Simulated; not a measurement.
# Cu3O2: properties of a relaxed candidate

The task, for Cu3O2: compute bands, density of states and charges, tighten the relaxation, test it by its phonons and see how the gap depends on the functional.

Computed with an electronic-structure code (DFT PBE, scalar-relativistic, plane waves, PAW, unless a step names another level, unless a step's input says otherwise).

2 further runs of the same task are left out: 1 that didn't finish, 1 set aside as unsound or not needed.

### 1 The structure to begin with

It takes space group I4/mmm (No. 139, tetragonal). Conventional cell: a = 4.067 Å, b = 4.067 Å, c = 7.339 Å, α = 90.00°, β = 90.00°, γ = 90.00°. Cu (site symmetry -4m2) is surrounded by 2 O at 1.83 Å. Cu (site symmetry 4/mmm) has 4 O at 2.03 Å as nearest neighbours. Around O (site symmetry mmm) lie 4 Cu at 1.83 to 2.03 Å.

As a file:

```
Cu O
1.0
    -2.03349    2.03349    3.66974
     2.03349   -2.03349    3.66974
     2.03349    2.03349   -3.66974
Cu O
3 2
Direct
  0.25000 0.75000 0.50000
  0.75000 0.25000 0.50000
  0.00000 0.00000 0.00000
  0.00000 0.50000 0.50000
  0.50000 0.00000 0.50000
```

At a tolerance of 0.05 Å it has space group I4/mmm (No. 139); it has 12.14 Å³/atom, an uncorrected energy of -0.30 eV/atom over the elements.

### 2 Electronic structure at the relaxed geometry

File input.yaml:

```yaml
crystal:
  lattice:
    - [-2.0334859244, 2.0334859244, 3.6697445301]
    - [2.0334859244, -2.0334859244, 3.6697445301]
    - [2.0334859244, 2.0334859244, -3.6697445301]
  atoms:
    - { symbol: Cu, position: [0.25, 0.75, 0.5] }
    - { symbol: Cu, position: [0.75, 0.25, 0.5] }
    - { symbol: Cu, position: [0.0, 0.0, 0.0] }
    - { symbol: O, position: [0.0, 0.5, 0.5] }
    - { symbol: O, position: [0.5, 0.0, 0.5] }
basis:
  ecutwfc: 420
kpoints:
  mp_grid: { grid: [14, 14, 14] }
  band_path:
    path:
      - [[0.0, 0.0, 0.0], [0.0, 0.0, 0.5], [0.25, 0.25, 0.25], [0.0, 0.5, 0.0], [0.0, 0.0, 0.0], [0.5, 0.5, -0.5], [0.32676278, 0.67323722, -0.32676278]]
      - [[-0.32676278, 0.32676278, 0.32676278], [0.0, 0.0, 0.0]]
      - [[0.0, 0.0, 0.5], [-0.15352556, 0.15352556, 0.5]]
      - [[0.5, 0.5, -0.15352556], [0.5, 0.5, -0.5]]
    npoints: 14
hamiltonian:
  xc: pbe
scf:
  occupations: { method: gaussian, width: 0.1 }
  n_extra_bands: 12
output:
  forces: true
  stress: true
  eigenvalues: true
  populations: true
  dos: { projected: true, de: 0.02, nscf_kmesh: { grid: [17, 17, 17] } }
  bader: true
  write_density: true
  write_potential: true
  elf: true
  volumetric_format: npy
```

On the command line:

```sh
$ dft run input.yaml --threads 1 --pin off --max-ram 2560MiB --backend cpu --events-out ev --progress --plain --runs-dir out
```

What it wrote:

```text
Warning: RAYON_NUM_THREADS=1 ignored (pool sized by the plan → 1); use --threads N
scf.n_extra_bands = 12 over 35 filled bands (N_el = 69.0): the run solves 47 bands
Engine: dft, x86_64-unknown-linux-gnu
Pseudopotentials: kind: paw
Pseudopotential: Cu, paw, valence charge 19, recommended cutoff 420 eV (normal), Cu.paw
Pseudopotential: O, paw, valence charge 6, recommended cutoff 420 eV (normal), O.paw
Functional definition: PBE
  parameter kappa = 0.804
  parameter beta = 0.06672455060314922
  exchange = pbe_x(kappa = kappa, mu = beta*pi^2/3)
  correlation = pbe_c(beta = beta)
Crystal: 5 atoms, lattice volume = 60.699 Å³
Basis set: ecut = 420 eV, 1201 PW (Γ), exchange–correlation on 64×64×64 points (8 copies of the dense FFT grid, shifted against one another)
Bands: 47, of which v1, the nominal top of the filled ones, is band 35 counted from 1 (34 counted from 0)
Symmetry: 16 space group operations
Space group: I4/mmm (ITA 139), of the structure as read, at distance tolerance 3.9e-5 Å
k-points: 244 of 2744
Non-local potential: Cu, projectors of the file, l = 0: 3, l = 1: 2, l = 2: 3, l = 3: 1
Non-local potential: O, projectors of the file, l = 0: 2, l = 1: 2, l = 2: 1
PAW form: soft (Blöchl's): semilocal exchange-correlation on the pseudo side does not see the compensation charge
PAW one-centre angular grid: Cu, 590 points (default); XC on 64 Gauss nodes
PAW one-centre angular grid: O, 110 points (default); XC on 64 Gauss nodes
Initial density: superposition of atomic densities (neutral atoms: chi_scale 0, normalization atom), corrected by the library's trained network
Initial wavefunctions: pseudopotential atomic-orbital guess
Functional: x = pbe(κ = 0.804, μ = 0.2195149727645171), c = pbe(β = 0.06672455060314922)
SCF iter   1: F=—  HF=-21006.985729 eV  |F-HF|=—  |Δ(HF+E_count)|=         —  Δρ=6.94e-3  dr2=2.05e-2  ethr=1.77e-3  ⟨swp⟩=5.2  Hψ=43517  notcnv=0  defer=302
preconditioner: auto → LDOS  [metal: Δε(μ)=0.002 eV  Ē_g=14.011 eV  σ=0.100 eV  W_gap=0.01  n_scr=22 (ndim 8)  ℏωp=32.0 eV  f_vac=0.090  D(μ)=2.25/eV (n_scr^D=14)  β→1.0]
SCF iter   2: F=—  HF=-21006.982520 eV  |F-HF|=—  |Δ(HF+E_count)|=   3.21e-3  Δρ=1.50e-3  dr2=9.42e-4  ethr=2.97e-5  ⟨swp⟩=2.0  Hψ=14557  notcnv=0  defer=636
SCF iter   3: F=—  HF=-21006.983174 eV  |F-HF|=—  |Δ(HF+E_count)|=   6.54e-4  Δρ=3.00e-3  dr2=3.22e-3  ethr=1.37e-6  ⟨swp⟩=2.0  Hψ=18061  notcnv=0  defer=636
SCF iter   4: F=—  HF=-21006.982510 eV  |F-HF|=—  |Δ(HF+E_count)|=   6.64e-4  Δρ=5.58e-4  dr2=1.60e-4  ethr=1.37e-6  ⟨swp⟩=2.0  Hψ=17897  notcnv=0  defer=636
SCF iter   5: F=—  HF=-21006.982474 eV  |F-HF|=—  |Δ(HF+E_count)|=   3.59e-5  Δρ=3.06e-4  dr2=3.44e-5  ethr=2.32e-7  ⟨swp⟩=2.0  Hψ=15194  notcnv=0  defer=636
SCF iter   6: F=—  HF=-21006.982461 eV  |F-HF|=—  |Δ(HF+E_count)|=   1.38e-5  Δρ=3.89e-5  dr2=6.20e-7  ethr=4.99e-8  ⟨swp⟩=2.0  Hψ=15303  notcnv=0  defer=636
SCF iter   7: F=—  HF=-21006.982461 eV  |F-HF|=—  |Δ(HF+E_count)|=   1.43e-7  Δρ=3.42e-5  dr2=5.13e-7  ethr=1.45e-10  ⟨swp⟩=12.7  Hψ=82481  notcnv=0
SCF iter   8: F=-21006.982461 eV  HF=-21006.982461 eV  |F-HF|=6.91e-8  |Δ(HF+E_count)|=   4.81e-8  Δρ=1.19e-5  dr2=6.50e-8  ethr=1.45e-10  ⟨swp⟩=6.1  Hψ=61119  notcnv=0
SCF 1 converged in 8 iterations: F = -21006.982461 eV  dr2 = 6.50e-8
NSCF: frozen V_eff on 130 k-points
NSCF: frozen V_eff on 405 k-points
SCF converged after 8 iterations
Free energy (F): -21006.982461 eV
Harris-Foulkes:  -21006.982461 eV  (|F-HF|=6.91e-8)
Internal energy: -21006.971408 eV  (E = F + TS)
E sigma→0 (E₀):  -21006.976934 eV
Entropy (-TS):   -0.011053 eV (-2.211 meV/atom)
Fermi energy:    10.412400 eV
--- Per-component energies (eV) ---
  E_band       = -1401.155080
  E_kinetic    = 1241.170749
  E_local      = -15323.635680  (includes V_loc(G=0)·N_el)
  E_nonlocal   = 1274.862472
  E_hartree    = 6683.374529
  E_xc         = -410.836785
  E_vxc        = -527.815964  (∫ρ·V_xc dr)
  E_paw        = -5308.230911  (= ΣΔE_a)
  E_vpaw       = -1432.498025  (= ΣTr[D̂ρ^β])
  E_aug_tail   = 0.005516  (compensation charges beyond the density's cutoff)
  E_ewald      = -9163.681298
  E_smearing   = -0.011053  (= −TS)
  E_closure    = -0.000000  (closes the sum)
  Σ components = -21006.982461   (vs F -21006.982461, Δ=0.00e0)
--- Forces (eV/Å), atoms counted from 1 ---
  atom   1  Cu     0.00000000     0.00000000     0.00000000
  atom   2  Cu     0.00000000    -0.00000000     0.00000000
  atom   3  Cu    -0.00000000     0.00000000     0.00000000
  atom   4  O      0.00000000     0.00000000     0.00000000
  atom   5  O      0.00000000     0.00000000     0.00000000
  max |Σ_I F_I| component: 3.47e-18 eV/Å
--- Stress (GPa, compression-positive) ---
        0.005378       0.000000       0.000000
        0.000000       0.005378      -0.000000
        0.000000      -0.000000       0.005232
  P = ⅓ Tr σ = 0.0053 GPa (0.053 kbar)
--- Band table (eV; the first three rows and the last of 244) ---
  k-point 0: bands = ["-102.0232", "-101.7528", "-101.7514", "-59.4194", "-59.4194", "-59.3752", "-59.3345", "-59.3310", "-59.0428", "-59.0428", "-59.0309", "-59.0309", "-8.7113", "-7.5077", "3.8339", "4.8855", "4.8855", "5.4510", "5.7767", "7.3734", "7.4885", "7.4885", "7.5928", "8.0799", "8.0799", "8.2331", "8.2708", "8.3284", "8.5528", "8.5528", "8.8184", "8.9703", "9.6601", "9.6601", "10.8039", "10.8950", "15.5663", "15.5663", "17.2806", "17.6147", "21.3859", "21.6174", "23.0183", "23.6595", "23.6595", "24.4762", "25.9097"]
  k-point 1: bands = ["-102.0232", "-101.7528", "-101.7514", "-59.4195", "-59.4194", "-59.3750", "-59.3345", "-59.3312", "-59.0428", "-59.0421", "-59.0315", "-59.0308", "-8.6854", "-7.5211", "3.8057", "4.7967", "4.9027", "5.4538", "5.8206", "7.2705", "7.4929", "7.5073", "7.6193", "7.8432", "7.8748", "8.2700", "8.4560", "8.5298", "8.5333", "8.5448", "8.9206", "8.9399", "9.6764", "9.6928", "10.7276", "10.9788", "15.0335", "15.7553", "17.4110", "18.1842", "21.5206", "21.6908", "22.7376", "23.1147", "23.5402", "24.9446", "25.7466"]
  k-point 2: bands = ["-102.0232", "-101.7527", "-101.7515", "-59.4198", "-59.4194", "-59.3744", "-59.3342", "-59.3317", "-59.0429", "-59.0404", "-59.0333", "-59.0307", "-8.6117", "-7.5585", "3.7269", "4.5602", "4.9380", "5.4618", "5.8974", "6.9723", "7.4976", "7.5574", "7.6155", "7.6967", "7.7802", "8.3040", "8.4738", "8.5270", "8.5821", "8.6417", "8.8627", "9.2714", "9.7216", "9.8173", "10.5616", "11.2012", "14.1044", "16.2311", "17.7706", "19.1549", "21.1509", "21.9902", "22.0417", "23.0776", "23.4182", "25.3561", "25.6077"]
  k-point 243: bands = ["-102.0231", "-101.7528", "-101.7513", "-59.4195", "-59.4195", "-59.3700", "-59.3365", "-59.3343", "-59.0425", "-59.0425", "-59.0310", "-59.0310", "-8.3215", "-7.8662", "2.7445", "5.3909", "5.3909", "6.4718", "6.5208", "7.0059", "7.0059", "7.0072", "7.1794", "7.1794", "7.6960", "7.9573", "8.2435", "8.4873", "8.6841", "8.6841", "8.7071", "8.9682", "9.1766", "10.1249", "10.1249", "13.6052", "15.0773", "16.6748", "16.6748", "17.7952", "19.7020", "23.8868", "23.8868", "24.2075", "25.8970", "26.2977", "26.2977"]
--- Löwdin populations: 5 sites ---
  site symbol       q [e]
     0     Cu     18.3426
     1     Cu     18.3426
     2     Cu     18.1315
     3      O      6.9105
     4      O      6.9105
  spilling = 0.005250 (of n_electrons = 69.000000)
--- Bader charges: 5 sites ---
  site symbol  charge [e]  shift [e]
     0     Cu      0.6137     0.0052
     1     Cu      0.6137     0.0052
     2     Cu      0.8081     0.0036
     3      O     -1.0178     0.0070
     4      O     -1.0178     0.0070
  estimated error of the sums over rays = 3.8e-4 e
```

It took 2.3 min on 1 thread of Intel Xeon at 2.70GHz, shared host; peak memory 0.96 GiB.

Per atom:

```tsv
atom	Löwdin electrons	Bader charge (e)	Bader volume (Å³)
Cu1	18.34	+0.61	13.6
Cu2	18.34	+0.61	13.6
Cu3	18.13	+0.81	10.6
O4	6.91	-1.02	11.5
O5	6.91	-1.02	11.5
```

The Löwdin counts miss 0.36 of the 69 electrons, which the atomic orbitals do not span, so they are no charges.

bands.tsv at the labelled points (eV, zero at the Fermi level; the bands nearest the Fermi level):

| point | band 31 | band 32 | band 33 | band 34 | band 35 | band 36 | band 37 | band 38 |
| --- | --- | --- | --- | --- | --- | --- | --- | --- |
| Γ | -1.59 | -1.44 | -0.75 | -0.75 | 0.39 | 0.48 | 5.15 | 5.15 |
| X | -1.46 | -0.45 | -0.45 | -0.22 | 0.57 | 1.23 | 3.58 | 3.63 |
| P | -1.27 | -0.56 | -0.56 | -0.47 | 1.18 | 1.74 | 3.01 | 5.22 |
| N | -1.45 | -1.26 | -0.88 | -0.56 | -0.20 | 2.86 | 3.22 | 8.04 |
| Γ | -1.59 | -1.44 | -0.75 | -0.75 | 0.39 | 0.48 | 5.15 | 5.15 |
| M | -1.71 | -1.44 | -1.24 | -0.29 | -0.29 | 3.19 | 4.67 | 6.26 |
| S | -1.73 | -1.49 | -1.15 | -0.28 | -0.21 | 3.03 | 4.08 | 5.68 |
| S0 | -1.73 | -1.49 | -1.15 | -0.28 | -0.21 | 3.03 | 4.08 | 5.68 |
| Γ | -1.59 | -1.44 | -0.75 | -0.75 | 0.39 | 0.48 | 5.15 | 5.15 |
| X | -1.46 | -0.45 | -0.45 | -0.22 | 0.57 | 1.23 | 3.58 | 3.63 |
| R | -1.51 | -1.47 | -0.68 | -0.44 | 0.76 | 2.50 | 3.79 | 3.98 |
| G | -1.51 | -1.47 | -0.68 | -0.44 | 0.76 | 2.50 | 3.79 | 3.98 |
| M | -1.71 | -1.44 | -1.24 | -0.29 | -0.29 | 3.19 | 4.67 | 6.26 |

States per cell in windows of 1 eV, from dos.tsv and pdos.tsv (zero at the Fermi level):

```
from  to  total  Cu 4s  Cu 3d  O 2p
  -7  -6   2.78   0.35   0.66  1.71
  -6  -5   4.05   0.10   1.18  2.67
  -5  -4   2.31   0.18   0.83  1.26
  -4  -3   5.43   0.37   4.14  0.89
  -3  -2  10.70   0.19   9.94  0.49
  -2  -1   9.35   0.17   8.47  0.59
  -1   0   5.63   0.21   3.20  2.10
   0   1   0.99   0.05   0.49  0.39
   1   2   0.70   0.15   0.17  0.14
   2   3   1.31   0.39   0.20  0.25
   3   4   1.66   0.55   0.19  0.32
   4   5   0.57   0.25   0.04  0.08
   5   6   1.02   0.43   0.03  0.07
```

A further 29 or so states lie below the table's range.

The maps below are laid out on this run's own conventional cell (a, b, c = 4.067, 4.067, 7.339 Å).

Density in a lattice plane of the grid's cell (edges 4.07 and 7.34 Å, at 0.000 of the third edge), which holds Cu and O.

Ten even steps from '0' (0.02 e/Å³) to '9' (70.12 e/Å³):
```
31000000000001
00000000000000
00000000000000
00000013100000
00000049400000
00000013100000
00000000000000
00000000000000
00000000000000
00000001000000
00000000000000
00000000000000
00000000000000
00000013100000
00000049400000
00000013100000
00000000000000
00000000000000
31000000000001
94000001000004
```
Columns run along the first of these edges and rows up along the second, over one cell in 14 and 20 even steps from the bottom left corner. Atoms in the plane (fractional): Cu at (0.50, 0.25), Cu at (0.50, 0.75), Cu at (0.00, 0.00), O at (0.50, 0.00), O at (0.50, 0.50).

ELF in the same plane.

Ten even steps from '0' (0.01) to '9' (0.93):
```
64214777774124
22112456542112
11111111111111
11111246421111
11112379732111
00111246421110
00011111111100
00013466543100
00037887887300
00048962698400
00037887887300
00013456643100
00011111111100
00111246421110
11112379732111
11111246421111
11111111111111
22112456542112
64214777774124
97215852585127
```
Columns run along the first of these edges and rows up along the second, over one cell in 14 and 20 even steps from the bottom left corner. Atoms in the plane (fractional): Cu at (0.50, 0.25), Cu at (0.50, 0.75), Cu at (0.00, 0.00), O at (0.50, 0.00), O at (0.50, 0.50).

Both are smooth fields of the valence electrons: close to the nuclei they are not physical.

Outside the cores ELF peaks at 0.87 beside O, off the lines to its neighbours, 0.6 Å from O.

### 3 Changed: hubbard.sites [{species: Cu, l: d, u_eff: 2.0}], hubbard.double_counting fll, occupations.method cold, occupations.width 0.025, n_extra_bands 1

File input.yaml:

```yaml
crystal:
  lattice:
    - [-2.0334859244, 2.0334859244, 3.6697445301]
    - [2.0334859244, -2.0334859244, 3.6697445301]
    - [2.0334859244, 2.0334859244, -3.6697445301]
  atoms:
    - { symbol: Cu, position: [0.25, 0.75, 0.5] }
    - { symbol: Cu, position: [0.75, 0.25, 0.5] }
    - { symbol: Cu, position: [0.0, 0.0, 0.0] }
    - { symbol: O, position: [0.0, 0.5, 0.5] }
    - { symbol: O, position: [0.5, 0.0, 0.5] }
basis:
  ecutwfc: 420
kpoints:
  mp_grid: { grid: [14, 14, 14] }
hamiltonian:
  xc: pbe
  hubbard: { sites: [{ species: Cu, l: d, u_eff: 2.0 }], double_counting: fll }
scf:
  occupations: { method: cold, width: 0.025 }
  n_extra_bands: 1
output:
  forces: true
  eigenvalues: true
  stress: true
```

On the command line:

```sh
$ dft run input.yaml --threads 1 --pin off --max-ram 2560MiB --backend cpu --events-out ev --progress --plain --runs-dir out
```

What it wrote, shortened:

```text
Warning: RAYON_NUM_THREADS=1 ignored (pool sized by the plan → 1); use --threads N
Cu: projections on atomic orbitals take those of the free atom [Ne] 3s2 3p6 3d10 4s1, of charge +0.00 (hamiltonian.pseudopotentials.projection_atoms); the dataset's partial waves leave at most 2.0e-6 of an orbital's norm unspanned inside its sphere
[...]
  atom   2  Cu     0.00000000     0.00000000     0.00000000
  atom   3  Cu     0.00000000     0.00000000     0.00000000
  atom   4  O      0.00000000     0.00000000    -0.00000000
  atom   5  O      0.00000000     0.00000000    -0.00000000
[...]
--- Stress (GPa, compression-positive) ---
        0.266223       0.000000       0.000000
        0.000000       0.266223       0.000000
        0.000000      -0.000000       2.587103
  P = ⅓ Tr σ = 1.0398 GPa (10.398 kbar)
--- Band table (eV; the first three rows and the last of 244) ---
[...]
Occupation matrices written to <dir>
```

It took 54 s on 1 thread of Intel Xeon at 2.70GHz, shared host; peak memory 0.99 GiB.

```tsv
run	ending	energy change	pressure (GPa)	gap (eV)	force (eV/Å)	cycles	time
step 2	converged	0	0.0	0.00	0.00	8	2.3 min
variant	converged	+215.1 meV/atom (σ→0) (U changed: no physical gain or loss)	1.0	0.00	0.00	12	54 s
```

Changing the Hubbard U, smearing and band count moves the energy by +215.1 meV/atom (σ→0 values), and the pressure goes from 0.0 to 1.0 GPa. The U term adds an energy of its own, so the shift says nothing about which run is better.

(Continued in part 2 of 4.)
